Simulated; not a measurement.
# GaC+ (quintet): one geometry, many settings

Aim: run GaC+ (quintet) at one geometry under a spread of methods and options, and see what each costs and gives.

Computed with an electronic-structure code, Gaussian basis. Level: the settings change from run to run.

16 further runs of the same task are left out: 1 for a known fault of the program, 8 that didn't finish, 7 set aside as unsound or not needed.

### Step 1. What is computed

The geometry is a PBE0/def2-TZVP stationary point (not a proven minimum) of the parent state, kept for this charge and spin. No spin-orbit coupling is included. The filled d shell of Ga may be among the frozen orbitals whatever the setting's name suggests; the logs give the count.

2 atoms, charge 1, spin multiplicity 5.

Atoms are counted from 1 here; the program's logs count them from 0.

Bond lengths: C1–Ga2 2.002 Å.

As a file:

```xyz
2
CGa
C     0.0000    0.0000    0.0000
Ga    0.0000    0.0000    2.0016
```

### Step 2. NEVPT4(SD)(4,7)/cc-pVDZ

File in.yaml:

```yaml
crystal:
  periodic: [false, false, false]
  atoms:
    - {symbol: C, position_ang: [0.000000, 0.000000, 0.000000]}
    - {symbol: Ga, position_ang: [0.000000, 0.000000, 2.001600]}
basis:
  gaussian: {orbitals: cc-pVDZ}
total_charge: 1
magnetization: {spin_polarized: false, initial_magnetization: 4}
correlation: {method: fic_nevpt4_sd, electrons: outside_noble_gas, active_space: {window: {electrons: 4, orbitals: 7}, states: [{multiplicity: 5, weights: [1, 1]}], root: 0}}
```

On the command line:

```bash
$ dft run in.yaml --threads 1 --pin off --events-out ev --progress --plain --max-ram 2393MiB
```

The log of the run:

```text
Functional definition: HF
  name "HF"
  cite "Fock, Z. Phys. 61, 126 (1930) doi:10.1007/BF01340294"
  parent pbe
  exchange = exact_x
  correlation = 0
778 factors; integrals over basis functions are off by at most 1.6e-7 eV
mean field evaluation 1: about -53349.2251 eV, gradient 1.7e1 eV
mean field evaluation 2: about -53349.2299 eV, gradient 1.7e1 eV
mean field evaluation 4: about -53351.2036 eV, gradient 3.6e0 eV
mean field evaluation 8: about -53351.5510 eV, gradient 1.0e-1 eV
mean field -53351.55137844 eV, -1960.6333501773 hartree, gradient 2.4e-6 eV, S^2 6.000000; 0 other end points of the search recorded, 0 dependent functions left out
reference -53351.55137844 eV, -1960.6333501773 hartree; 20, 16 occupied and 21, 25 virtual orbitals, 778 factors
state -53351.70899546 eV, -1960.6391424959 hartree
state -53347.48722199 eV, -1960.4839951826 hartree
state -53351.70899546 eV, -1960.6391424959 hartree; corrected -53354.22007387 eV, -1960.7314229253 hartree
state -53347.48722199 eV, -1960.4839951826 hartree; corrected -53350.16700242 eV, -1960.5824752970 hartree
Total energy: -53354.22007387 eV, -1960.7314229253 hartree
```

Wall time 4.6 s (1 thread of Arm Neoverse N1, shared host).

From the report: 19 determinants; active occupations (of the averaged states) 0.99, 0.99, 0.99, 0.50, 0.50, 0.01, 0.01.

### Step 3. CCSD(T)/6-31G

File in.yaml:

```yaml
crystal:
  periodic: [false, false, false]
  atoms:
    - {symbol: C, position_ang: [0.000000, 0.000000, 0.000000]}
    - {symbol: Ga, position_ang: [0.000000, 0.000000, 2.001600]}
basis:
  gaussian: {orbitals: 6-31G}
total_charge: 1
magnetization: {spin_polarized: true, initial_magnetization: 4}
hamiltonian: {xc: {name: PBE}}
correlation: {method: ccsd_t, electrons: valence}
scf: {lower_state_search: light}
```

Launched as before.

The log of the run (excerpt; [...] marks lines left out):

```text
Functional definition: PBE
  name "PBE"
  cite "Perdew, Burke & Ernzerhof, Phys. Rev. Lett. 77, 3865 (1996) doi:10.1103/PhysRevLett.77.3865"
  parent pbe
[...]
379 factors; integrals over basis functions are off by at most 3.1e-4 eV
[...]
mean field -53380.26620797 eV, -1961.6886006989 hartree, gradient 4.8e-7 eV, S^2 6.001835; 0 other end points of the search recorded, 0 dependent functions left out
10 core orbitals not correlated: weight in the atoms' cores, before any rotation towards them, 1.000 or more for the frozen orbitals, at most 0.000 for the correlated occupied ones
reference -53342.93144655 eV, -1960.3165735230 hartree; 10, 6 occupied and 18, 22 virtual orbitals, 379 factors
second order -6.23593019 eV of doubles, -0.43013721 eV of singles
cycle   1  -6.00146886 eV  change    6.4e-1 eV  update   8.2e-2
[...]
cycle  10  -6.28327693 eV  change   -3.1e-6 eV  update   1.8e-5
perturbative correction -0.15180190 eV, -0.0055786170 hartree
Total energy: -53349.36652537 eV, -1960.5530583080 hartree
```

It took 2.6 s on 1 thread of Arm Neoverse N1, shared host.

From the report: ⟨S²⟩ of the determinant 6.002 (pure quintet: 6.00); correlation -6.4351 eV; T1 0.021; largest double amplitude 0.07. The orbitals are Kohn-Sham ones, so correlation energy and T1 don't compare with those on Hartree-Fock orbitals.

### Step 4. NEVPT4(SD)(6,6)/def2-SVP

File in.yaml:

```yaml
crystal:
  periodic: [false, false, false]
  atoms:
    - {symbol: C, position_ang: [0.000000, 0.000000, 0.000000]}
    - {symbol: Ga, position_ang: [0.000000, 0.000000, 2.001600]}
basis:
  gaussian: {orbitals: def2-SVP}
total_charge: 1
magnetization: {spin_polarized: false, initial_magnetization: 4}
correlation: {method: fic_nevpt4_sd, electrons: outside_noble_gas, active_space: {window: {electrons: 6, orbitals: 6}}}
```

The command is unchanged.

The log of the run:

```text
Functional definition: HF
  name "HF"
  cite "Fock, Z. Phys. 61, 126 (1930) doi:10.1007/BF01340294"
  parent pbe
  exchange = exact_x
  correlation = 0
463 factors; integrals over basis functions are off by at most 1.1e-3 eV
mean field evaluation 1: about -53342.3608 eV, gradient 1.6e1 eV
mean field evaluation 2: about -53342.4119 eV, gradient 1.6e1 eV
mean field evaluation 4: about -53344.3998 eV, gradient 3.7e0 eV
mean field evaluation 8: about -53344.7285 eV, gradient 1.2e0 eV
mean field evaluation 16: about -53344.7668 eV, gradient 2.9e-6 eV
mean field -53344.76683796 eV, -1960.3840229134 hartree, gradient 3.8e-6 eV, S^2 6.000000; 0 other end points of the search recorded, 0 dependent functions left out
reference -53344.76683796 eV, -1960.3840229134 hartree; 20, 16 occupied and 26, 30 virtual orbitals, 463 factors
state -53345.25578243 eV, -1960.4019912914 hartree
state -53345.25578243 eV, -1960.4019912914 hartree; corrected -53347.23900238 eV, -1960.4748732800 hartree
Total energy: -53347.23900238 eV, -1960.4748732800 hartree
```

Wall time 2.6 s (1 thread of Arm Neoverse N1, shared host).

From the report: 18 determinants; active occupations 1.97, 1.01, 1.00, 1.00, 0.99, 0.03.

### Step 5. CCSD on ROHF/def2-SVP

File in.yaml:

```yaml
crystal:
  periodic: [false, false, false]
  atoms:
    - {symbol: C, position_ang: [0.000000, 0.000000, 0.000000]}
    - {symbol: Ga, position_ang: [0.000000, 0.000000, 2.001600]}
basis:
  gaussian: {orbitals: def2-SVP, fitting: {mean_field: def2-universal-jkfit}}
total_charge: 1
magnetization: {spin_polarized: false, initial_magnetization: 4}
correlation: {method: ccsd, electrons: valence}
accuracy: high
output: {forces: true}
```

Launched as before.

The log of the run (excerpt; [...] marks lines left out):

```text
Functional definition: HF
  name "HF"
  cite "Fock, Z. Phys. 61, 126 (1930) doi:10.1007/BF01340294"
  parent pbe
[...]
341 factors; integrals over basis functions are off by at most 1.1e-1 eV
[...]
mean field -53344.76452148 eV, -1960.3839377844 hartree, gradient 3.5e-8 eV, S^2 6.000000; 0 other end points of the search recorded, 0 dependent functions left out
10 core orbitals not correlated: weight in the atoms' cores, before any rotation towards them, 1.000 or more for the frozen orbitals, at most 0.000 for the correlated occupied ones
reference -53344.76452148 eV, -1960.3839377844 hartree; 10, 6 occupied and 26, 30 virtual orbitals, 341 factors
second order -5.79883939 eV of doubles, -0.06370569 eV of singles
cycle   1  -5.67916657 eV  change    1.8e-1 eV  update   8.1e-2
[...]
cycle  21  -6.03005199 eV  change    1.6e-9 eV  update   1.2e-9
[...]
Total energy: -53350.79457347 eV, -1960.6055381076 hartree
Atom 0 at     0.000000     0.000000     0.000000 Å, force    -0.000000    -0.000000     2.093526 eV/Å
Atom 1 at     0.000000     0.000000     2.001600 Å, force     0.000000     0.000000    -2.093526 eV/Å
Dipole moment:     0.000000     0.000000     0.314567 e Å
```

Wall time 8 s (1 thread of Arm Neoverse N1, shared host).

From the report: correlation -6.0301 eV; T1 0.026; largest double amplitude 0.05.

### Step 6. CCSD on ROHF/cc-pVTZ

File in.yaml:

```yaml
crystal:
  periodic: [false, false, false]
  atoms:
    - {symbol: C, position_ang: [0.000000, 0.000000, 0.000000]}
    - {symbol: Ga, position_ang: [0.000000, 0.000000, 2.001600]}
basis:
  gaussian: {orbitals: cc-pVTZ}
total_charge: 1
magnetization: {spin_polarized: false, initial_magnetization: 4}
correlation: {method: ccsd, electrons: outside_noble_gas}
```

The command is unchanged.

The log of the run (excerpt; [...] marks lines left out):

```text
Functional definition: HF
  name "HF"
  cite "Fock, Z. Phys. 61, 126 (1930) doi:10.1007/BF01340294"
  parent pbe
[...]
470 factors; integrals over basis functions are off by at most 1.4e-3 eV
[...]
mean field -53353.69220661 eV, -1960.7120241614 hartree, gradient 2.9e-6 eV, S^2 6.000000; 0 other end points of the search recorded, 0 dependent functions left out
15 core orbitals not correlated: weight in the atoms' cores, before any rotation towards them, 0.996 or more for the frozen orbitals, at most 0.003 for the correlated occupied ones
reference -53353.69220661 eV, -1960.7120241614 hartree; 5, 1 occupied and 53, 57 virtual orbitals, 470 factors
second order -2.50462049 eV of doubles, -0.04743424 eV of singles
cycle   1  -2.86516100 eV  change   -3.1e-1 eV  update   5.7e-2
[...]
cycle  11  -3.04993246 eV  change   -2.0e-6 eV  update   4.5e-6
Total energy: -53356.74213907 eV, -1960.8241071120 hartree
```

Wall time 4.4 s (1 thread of Arm Neoverse N1, shared host).

From the report: correlation -3.0499 eV; T1 0.038; largest double amplitude 0.05.

### Step 7. CISD/STO-3G

File in.yaml:

```yaml
crystal:
  periodic: [false, false, false]
  atoms:
    - {symbol: C, position_ang: [0.000000, 0.000000, 0.000000]}
    - {symbol: Ga, position_ang: [0.000000, 0.000000, 2.001600]}
basis:
  gaussian: {orbitals: STO-3G}
total_charge: 1
magnetization: {spin_polarized: false, initial_magnetization: 4}
correlation: {active_space: {ras: {orbitals: [1, 4, 3], electrons: 6, max_holes: 2, max_particles: 2}, fixed_orbitals: true}}
output: {forces: true}
```

The command is unchanged.

The log of the run (excerpt; [...] marks lines left out):

```text
Functional definition: HF
  name "HF"
  cite "Fock, Z. Phys. 61, 126 (1930) doi:10.1007/BF01340294"
  parent pbe
[...]
236 factors; integrals over basis functions are off by at most 4.9e-5 eV
[...]
mean field -52735.82027849 eV, -1938.0056496118 hartree, gradient 6.7e-7 eV, S^2 6.000000; 14 other end points of the search recorded, 0 dependent functions left out
reference -52735.82027849 eV, -1938.0056496118 hartree; 20, 16 occupied and 3, 7 virtual orbitals, 236 factors
state -52737.16261219 eV, -1938.0549794654 hartree
[...]
Total energy: -52737.16261219 eV, -1938.0549794654 hartree
Atom 0 at     0.000000     0.000000     0.000000 Å, force    -0.000000     0.000000     1.504895 eV/Å
Atom 1 at     0.000000     0.000000     2.001600 Å, force     0.000000    -0.000000    -1.504895 eV/Å
Dipole moment:     0.000000    -0.000000    -0.262257 e Å
```

It took 2 s on 1 thread of Arm Neoverse N1, shared host.

From the report: 75 determinants.

### Step 8. MP2 on UHF/6-31G

File in.yaml:

```yaml
crystal:
  periodic: [false, false, false]
  atoms:
    - {symbol: C, position_ang: [0.000000, 0.000000, 0.000000]}
    - {symbol: Ga, position_ang: [0.000000, 0.000000, 2.001600]}
basis:
  gaussian: {orbitals: 6-31G, point_charges: [{charge: -0.50, position_ang: [4.895, 0.958, -0.371]}]}
total_charge: 1
magnetization: {spin_polarized: true, initial_magnetization: 4}
correlation: {method: mp2, electrons: outside_noble_gas}
```

Same command.

The log of the run:

```text
Functional definition: HF
  name "HF"
  cite "Fock, Z. Phys. 61, 126 (1930) doi:10.1007/BF01340294"
  parent pbe
  exchange = exact_x
  correlation = 0
379 factors; integrals over basis functions are off by at most 3.1e-4 eV
mean field evaluation 1: about -53342.0040 eV, gradient 1.6e1 eV
mean field evaluation 2: about -53342.0326 eV, gradient 1.6e1 eV
mean field evaluation 4: about -53344.7432 eV, gradient 2.4e0 eV
mean field evaluation 8: about -53344.8963 eV, gradient 3.2e-1 eV
mean field evaluation 16: about -53344.9032 eV, gradient 1.6e-6 eV
mean field -53344.90323634 eV, -1960.3890354613 hartree, gradient 1.6e-6 eV, S^2 6.014793; 0 other end points of the search recorded, 0 dependent functions left out
15 core orbitals not correlated: weight in the atoms' cores, before any rotation towards them, 0.991 or more for the frozen orbitals, at most 0.007 for the correlated occupied ones
reference -53344.90323634 eV, -1960.3890354613 hartree; 5, 1 occupied and 18, 22 virtual orbitals, 379 factors
second order -1.16318314 eV of doubles, -0.00000000 eV of singles
Total energy: -53346.06641947 eV, -1960.4317816531 hartree
```

Run time: 0.63 s. Hardware: 1 thread of Arm Neoverse N1, shared host.

From the report: ⟨S²⟩ of the determinant 6.015 (pure quintet: 6.00).

### Step 9. BCCD on UHF/STO-3G

File in.yaml:

```yaml
crystal:
  periodic: [false, false, false]
  atoms:
    - {symbol: C, position_ang: [0.000000, 0.000000, 0.000000]}
    - {symbol: Ga, position_ang: [0.000000, 0.000000, 2.001600]}
basis:
  gaussian: {orbitals: STO-3G}
total_charge: 1
magnetization: {spin_polarized: true, initial_magnetization: 4}
correlation: {method: bccd, electrons: all, diis_vectors: 2}
output: {forces: true}
```

The command is unchanged.

The log of the run (excerpt; [...] marks lines left out):

```text
Functional definition: HF
  name "HF"
  cite "Fock, Z. Phys. 61, 126 (1930) doi:10.1007/BF01340294"
  parent pbe
[...]
236 factors; integrals over basis functions are off by at most 4.9e-5 eV
[...]
mean field -52735.83033151 eV, -1938.0060190535 hartree, gradient 4.0e-6 eV, S^2 6.001164; 30 other end points of the search recorded, 0 dependent functions left out
determinant -52735.83033151 eV, -1938.0060190535 hartree, with singles and doubles -52737.94997201 eV, -1938.0839144048 hartree
determinant -52735.74129900 eV, -1938.0027471690 hartree, with singles and doubles -52737.91742796 eV, -1938.0827184332 hartree
determinant -52735.56992910 eV, -1937.9964494414 hartree, with singles and doubles -52737.86094334 eV, -1938.0806426617 hartree
determinant -52733.66415053 eV, -1937.9264133707 hartree, with singles and doubles -52735.15835478 eV, -1937.9813243641 hartree
[...]
determinant -52735.83033151 eV, -1938.0060190535 hartree, with singles and doubles -52737.94988989 eV, -1938.0839113870 hartree
determinant -52735.74129900 eV, -1938.0027471690 hartree, with singles and doubles -52737.91688402 eV, -1938.0826984439 hartree
determinant -52735.56992910 eV, -1937.9964494414 hartree, with singles and doubles -52737.86037175 eV, -1938.0806216563 hartree
reference -52735.83033151 eV, -1938.0060190535 hartree; 20, 16 occupied and 3, 7 virtual orbitals, 236 factors
second order -1.32246266 eV of doubles, -0.00000000 eV of singles
cycle   1  -2.10738863 eV  change    1.2e-2 eV  update   4.4e-2
[...]
cycle  34  -2.07677492 eV  change    3.0e-8 eV  update   4.2e-8
[...]
Total energy: -52737.90710644 eV, -1938.0823391242 hartree
Atom 0 at     0.000000     0.000000     0.000000 Å, force    -0.000000     0.000000     1.244040 eV/Å
Atom 1 at     0.000000     0.000000     2.001600 Å, force     0.000000    -0.000000    -1.244040 eV/Å
Dipole moment:    -0.000000     0.000000    -0.329145 e Å
```

Wall time 19 s (1 thread of Arm Neoverse N1, shared host).

From the report: ⟨S²⟩ of the determinant 6.001 (pure quintet: 6.00); correlation -2.0768 eV; largest double amplitude 0.13.

### Step 10. BCCD on ROHF/def2-mTZVP

File in.yaml:

```yaml
crystal:
  periodic: [false, false, false]
  atoms:
    - {symbol: C, position_ang: [0.000000, 0.000000, 0.000000]}
    - {symbol: Ga, position_ang: [0.000000, 0.000000, 2.001600]}
basis:
  gaussian: {orbitals: def2-mTZVP}
total_charge: 1
magnetization: {spin_polarized: false, initial_magnetization: 4}
correlation: {method: bccd, electrons: valence, diis_vectors: 2}
```

Same command.

The log of the run (excerpt; [...] marks lines left out):

```text
Functional definition: HF
  name "HF"
  cite "Fock, Z. Phys. 61, 126 (1930) doi:10.1007/BF01340294"
  parent pbe
[...]
502 factors; integrals over basis functions are off by at most 8.8e-4 eV
[...]
mean field -53352.59386172 eV, -1960.6716607310 hartree, gradient 3.6e-6 eV, S^2 6.000000; 0 other end points of the search recorded, 0 dependent functions left out
[...]
10 core orbitals not correlated: weight in the atoms' cores, before any rotation towards them, 1.000 or more for the frozen orbitals, at most 0.000 for the correlated occupied ones
reference -53352.59386172 eV, -1960.6716607310 hartree; 10, 6 occupied and 35, 39 virtual orbitals, 502 factors
second order -5.35613858 eV of doubles, -0.05946860 eV of singles
cycle   1  -5.37706499 eV  change    4.0e-2 eV  update   8.2e-2
[...]
cycle  17  -5.69876986 eV  change    1.9e-5 eV  update   1.1e-5
Total energy: -53358.29263158 eV, -1960.8810866608 hartree
```

Run time: 4.5 s. Hardware: 1 thread of Arm Neoverse N1, shared host.

From the report: correlation -5.6988 eV; largest double amplitude 0.06.

### Step 11. All runs side by side

```csv
level,correlated,functions,energy (eV),time
"NEVPT4(SD)(4,7)/cc-pVDZ (lowest root of an average)",outside noble gas,41,-53354.2201,4.6 s
CCSD(T)/6-31G (on PBE orbitals),valence,38,-53349.3665,2.6 s
"NEVPT4(SD)(6,6)/def2-SVP",outside noble gas,46,-53347.2390,2.6 s
CCSD on ROHF/def2-SVP,valence,46,-53350.7946,8 s
CCSD on ROHF/cc-pVTZ,outside noble gas,73,-53356.7421,4.4 s
CISD/STO-3G,outside noble gas,23,-52737.1626,2 s
MP2 on UHF/6-31G (beside a point charge),outside noble gas,38,-53346.0664,0.63 s
BCCD on UHF/STO-3G,all,23,-52737.9071,19 s
BCCD on ROHF/def2-mTZVP,valence,55,-53358.2926,4.5 s
```

### Step 12. What came out

| quantity | value |
| --- | --- |
| runs | 9 |
| quickest | MP2 on UHF/6-31G (beside a point charge), 0.63 s |
| slowest | BCCD on UHF/STO-3G, 19 s |

**Reading.** Total energies in different bases, with other cores or another treatment of relativity can't be set against each other. BCCD on UHF/STO-3G took 29 times as long as MP2 on UHF/6-31G (beside a point charge); the jobs differ in more than the method.
